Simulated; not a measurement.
# LaTl: response to strain

Aim: deform LaTl (zz strain of +2 %) and compute stress, forces and field gradients with LAPW, PAW and all-electron datasets made for the crystal.

Computed with an electronic-structure code (DFT PBEsol, scalar-relativistic, unless a step's input says otherwise).

### 1 Starting point

The structure is cubic, space group Pm-3m (No. 221). The conventional cell has a = 3.936 Å, b = 3.936 Å, c = 3.936 Å, α = 90.00°, β = 90.00°, γ = 90.00°. Around La (site symmetry m-3m) lie 8 Tl at 3.41 Å. Tl (site symmetry m-3m) is surrounded by 8 La at 3.41 Å.

Structure file:

```xyz
2
Lattice="3.9360 0.0000 0.0000 0.0000 3.9360 0.0000 0.0000 0.0000 3.9360" Properties=species:S:1:pos:R:3 pbc="T T T"
La    0.0000    0.0000    0.0000
Tl    1.9680    1.9680    1.9680
```

Atoms are numbered in the order of the input: La1, Tl2.

### 2 After the deformation

Space group Pm-3m before, P4/mmm after.

### 3 Full-potential LAPW

Input file input.yaml:

```yaml
crystal:
  lattice:
    - [3.936, 0.0, 0.0]
    - [0.0, 3.936, 0.0]
    - [0.0, 0.0, 4.01472]
  atoms:
    - { symbol: La, position: [0.0, 0.0, 0.0] }
    - { symbol: Tl, position: [0.5, 0.5, 0.5] }
kpoints:
  mp_grid: { grid: [10, 10, 10] }
  band_path:
    path:
      - [0.0, 0.0, 0.0]
      - [0.0, 0.5, 0.0]
      - [0.5, 0.5, 0.0]
      - [0.0, 0.0, 0.0]
      - [0.0, 0.0, 0.5]
      - [0.0, 0.5, 0.5]
      - [0.5, 0.5, 0.5]
      - [0.0, 0.0, 0.5]
      - [0.0, 0.5, 0.0]
    npoints: 5
scf:
  occupations: { method: fermi_dirac, width: 0.05 }
hamiltonian:
  xc: pbesol
  pseudopotentials: { kind: all_electron, lapw: { basis_error: 0.00025 } }
output:
  forces: true
  stress: true
  eigenvalues: true
```

Started as:

```sh
dft run input.yaml --threads 1 --pin off --max-ram 3072MiB --backend cpu --events-out ev --progress --plain --runs-dir out
```

Output, cut to the lines that bear on the results:

```text
LAPW: plane waves up to 6.786 Å⁻¹, error target 2.5e-4 eV per atom; small_component_spin mean_spin; La in spheres of 1.656 Å, 29 of its electrons in bands, Dirac shells []; Tl in spheres of 1.775 Å, 35 of its electrons in bands, Dirac shells []
[...]
Pseudopotentials: kind: all_electron
Pseudopotential: La, LAPW, valence charge 29, Koelling and Harmon's equation, gaussian nucleus
Pseudopotential: Tl, LAPW, valence charge 35, Koelling and Harmon's equation, gaussian nucleus
Functional definition: PBEsol
[...]
Crystal: 2 atoms, lattice volume = 62.196 Å³
Basis set: ecut = 175.46327308320045 eV, 341 PW (Γ), exchange–correlation at level 2
Bands: 39, of which v1, the nominal top of the filled ones, is band 32 counted from 1 (31 counted from 0)
Symmetry: 16 space group operations
Space group: P4/mmm (ITA 123), of the structure as read, at distance tolerance 4.0e-5 Å
k-points: 126 of 1000
[...]
SCF iter   1: F=—  HF=-781648.275536 eV  |F-HF|=—  |Δ(HF+E_count)|=         —  Δρ=5.47e-3  dr2=2.11e-2  ethr=3.28e-5  ⟨swp⟩=3.1  Hψ=32275  notcnv=0
[...]
the basis was enlarged: its passes take 61.2 KiB over the memory plan, 1 of 1 planned eigensolver slots
[...]
SCF iter  10: F=-781648.114152 eV  HF=-781648.114152 eV  |F-HF|=3.96e-9  |Δ(HF+E_count)|=   6.73e-8  Δρ=4.40e-6  dr2=1.87e-8  ethr=5.27e-10  ⟨swp⟩=2.1  Hψ=15685  notcnv=0
[...]
NSCF: frozen V_eff on 41 k-points
SCF converged after 10 iterations
Free energy (F): -781648.114152 eV
[...]
E sigma→0 (E₀):  -781648.107762 eV
Entropy (-TS):   -0.012780 eV (-6.390 meV/atom)
Fermi energy:    15.569439 eV
[...]
--- Forces (eV/Å), atoms counted from 1 ---
  atom   1  La    -0.00000000     0.00000000     0.00000000
  atom   2  Tl     0.00000000     0.00000000     0.00000000
[...]
--- Stress (GPa, compression-positive) ---
       -1.523455       0.000000       0.000000
        0.000000      -1.523455       0.000000
        0.000000       0.000000      -1.827932
  P = ⅓ Tr σ = -1.6249 GPa (-16.249 kbar)
--- Band table (eV; the first three rows and the last of 126) ---
[...]
```

Run time: 27 s. Hardware: 1 thread of Intel Xeon 6975P-C (Granite Rapids), shared host; peak memory 0.66 GiB.

In short: pressure -1.62 GPa; no gap.

### 4 PAW with frozen cores

Input file input.yaml:

```yaml
crystal:
  lattice:
    - [3.936, 0.0, 0.0]
    - [0.0, 3.936, 0.0]
    - [0.0, 0.0, 4.01472]
  atoms:
    - { symbol: La, position: [0.0, 0.0, 0.0] }
    - { symbol: Tl, position: [0.5, 0.5, 0.5] }
kpoints:
  mp_grid: { grid: [10, 10, 10] }
scf:
  occupations: { method: fermi_dirac, width: 0.05 }
hamiltonian:
  xc: pbesol
  pseudopotentials: { kind: paw }
output:
  forces: true
  stress: true
  eigenvalues: true
  efg: { contact_densities: true }
```

Started as:

```sh
dft run input.yaml --threads 1 --pin off --max-ram 3072MiB --backend cpu --events-out ev --progress --plain --runs-dir out
```

Output, cut to the lines that bear on the results:

```text
La, Tl: output.efg is read without spin–orbit coupling, which moves field gradients at and beside such atoms by some per cent and up to a factor of two; PAW files take it under magnetization.noncollinear and magnetization.spin_orbit
[...]
Pseudopotentials: kind: paw
Pseudopotential: La, paw, valence charge 11, recommended cutoff 420 eV (normal)
Pseudopotential: Tl, paw, valence charge 13, recommended cutoff 420 eV (normal)
[... 1 set-up line as earlier in the session ...]
[...]
Crystal: 2 atoms, lattice volume = 62.196 Å³
Basis set: ecut = 420 eV, 1221 PW (Γ), exchange–correlation on 54×54×54 points (8 copies of the dense FFT grid, shifted against one another)
Bands: 16, of which v1, the nominal top of the filled ones, is band 12 counted from 1 (11 counted from 0)
[... 2 set-up lines as earlier in the session ...]
[...]
--- Forces (eV/Å), atoms counted from 1 ---
  atom   1  La     0.00000000     0.00000000     0.00000000
  atom   2  Tl     0.00000000     0.00000000     0.00000000
[...]
--- Stress (GPa, compression-positive) ---
       -1.544073       0.000000       0.000000
        0.000000      -1.544073       0.000000
        0.000000       0.000000      -1.848392
  P = ⅓ Tr σ = -1.6455 GPa (-16.455 kbar)
--- PAW observables at the nuclei: V_zz in 10²¹ V/m², potentials from the cell's mean, atoms counted from 1 ---
  atom   1  La V_zz =    -0.629014   η = 0.0000   by run symmetry: allowed
            electrostatic potential = -9877.511928 V   contact ρ = 2244031.871224 e/Å³
  atom   2  Tl V_zz =    -1.207934   η = 0.0000   by run symmetry: allowed
            electrostatic potential = -17135.826777 V   contact ρ = 15264351.524422 e/Å³
--- Band table (eV; the first three rows and the last of 126) ---
  k-point 0: bands = ["-21.6153", "-5.1169", "-5.0737", "-5.0737", "0.0124", "0.0232", "0.1508", "0.1508", "0.1611", "3.4303", "11.0895", "11.1017", "12.6529", "12.7273", "12.7273", "12.9428"]
[...]
```

Wall time 5 s (1 thread of Intel Xeon 6975P-C (Granite Rapids), shared host); peak memory 0.53 GiB.

In short: pressure -1.65 GPa; no gap; Vzz La1 -0.63 (η = 0.00), Tl2 -1.21 (η = 0.00) (10²¹ V/m²).

### 5 All-electron PAW on datasets made for the crystal

Changes to input.yaml since step 4:

```diff
@@ -14,3 +14,3 @@
   xc: pbesol
-  pseudopotentials: { kind: paw }
+  pseudopotentials: { kind: all_electron, datasets: crystal }
 output:
```

Started as:

```sh
dft run input.yaml --threads 1 --pin off --max-ram 3072MiB --backend cpu --events-out ev --progress --plain --runs-dir out
```

Output, cut to the lines that bear on the results:

```text
[...]
La, Tl: output.efg is read without spin–orbit coupling, which moves field gradients at and beside such atoms by some per cent and up to a factor of two; PAW files take it under magnetization.noncollinear and magnetization.spin_orbit
[...]
[... 1 set-up line as earlier in the session ...]
Pseudopotential: La, paw, valence charge 11, recommended cutoff 260 eV (normal), Koelling and Harmon's equation, gaussian nucleus
Pseudopotential: Tl, paw, valence charge 13, recommended cutoff 260 eV (normal), Koelling and Harmon's equation, gaussian nucleus
[... 1 set-up line as earlier in the session ...]
[...]
Crystal: 2 atoms, lattice volume = 62.196 Å³
Basis set: ecut = 260 eV, 603 PW (Γ), exchange–correlation on 48×48×48 points (8 copies of the dense FFT grid, shifted against one another)
Bands: 16, of which v1, the nominal top of the filled ones, is band 12 counted from 1 (11 counted from 0)
[...]
--- Forces (eV/Å), atoms counted from 1 ---
  atom   1  La     0.00000000     0.00000000     0.00000000
  atom   2  Tl     0.00000000     0.00000000     0.00000000
[...]
--- Stress (GPa, compression-positive) ---
       -1.523170       0.000000       0.000000
        0.000000      -1.523170       0.000000
        0.000000       0.000000      -1.827292
  P = ⅓ Tr σ = -1.6245 GPa (-16.245 kbar)
--- PAW observables at the nuclei: V_zz in 10²¹ V/m², potentials from the cell's mean, atoms counted from 1 ---
  atom   1  La V_zz =    -0.626468   η = 0.0000   by run symmetry: allowed
            electrostatic potential = -9875.373746 V   contact ρ = 2243580.317650 e/Å³
  atom   2  Tl V_zz =    -1.190859   η = 0.0000   by run symmetry: allowed
            electrostatic potential = -17132.901671 V   contact ρ = 15254133.784561 e/Å³
--- Band table (eV; the first three rows and the last of 126) ---
  k-point 0: bands = ["-17.4063", "-0.9102", "-0.8669", "-0.8669", "4.2245", "4.2353", "4.3638", "4.3638", "4.3741", "7.6361", "15.2946", "15.3068", "16.8740", "16.9495", "16.9495"]
[...]
```

Run time: 12 s. Hardware: 1 thread of Intel Xeon 6975P-C (Granite Rapids), shared host; peak memory 0.68 GiB.

In short: pressure -1.62 GPa; no gap; Vzz La1 -0.63 (η = 0.00), Tl2 -1.19 (η = 0.00) (10²¹ V/m²).

### 6 Stress and forces compared

Stress (GPa, compression positive):

```csv
method,xx,yy,zz,yz,xz,xy
LAPW,-1.52,-1.52,-1.83,0.00,0.00,0.00
PAW,-1.54,-1.54,-1.85,0.00,0.00,0.00
crystal datasets,-1.52,-1.52,-1.83,0.00,0.00,0.00
```

| method | pressure (GPa) | Vzz La1 (10²¹ V/m²) | Vzz Tl2 (10²¹ V/m²) | SCF cycles, all passes |
| --- | --- | --- | --- | --- |
| LAPW | -1.62 | – | – | 10 |
| PAW | -1.65 | -0.63 | -1.21 | 6 |
| crystal datasets | -1.62 | -0.63 | -1.19 | 9 |

### 7 Summary of results

```
                                 quantity                                              value
                                 pressure  LAPW -1.62, PAW -1.65, crystal datasets -1.62 GPa
largest shear or deviatoric stress (LAPW)                                           0.20 GPa
```

What this shows: The largest part of the stress beyond the pressure is 0.20 GPa in size, in the zz component; the atoms are carried along and not relaxed. No run of the undeformed cell stands beside it, so the pressure holds what the given cell had before the change. PAW: stress within 0.02 GPa of LAPW. Crystal datasets: stress within 0.01 GPa of LAPW. Spin-orbit coupling is left out, though the cell holds Tl; in elements this heavy it can shift bands and gaps by tenths of an eV.
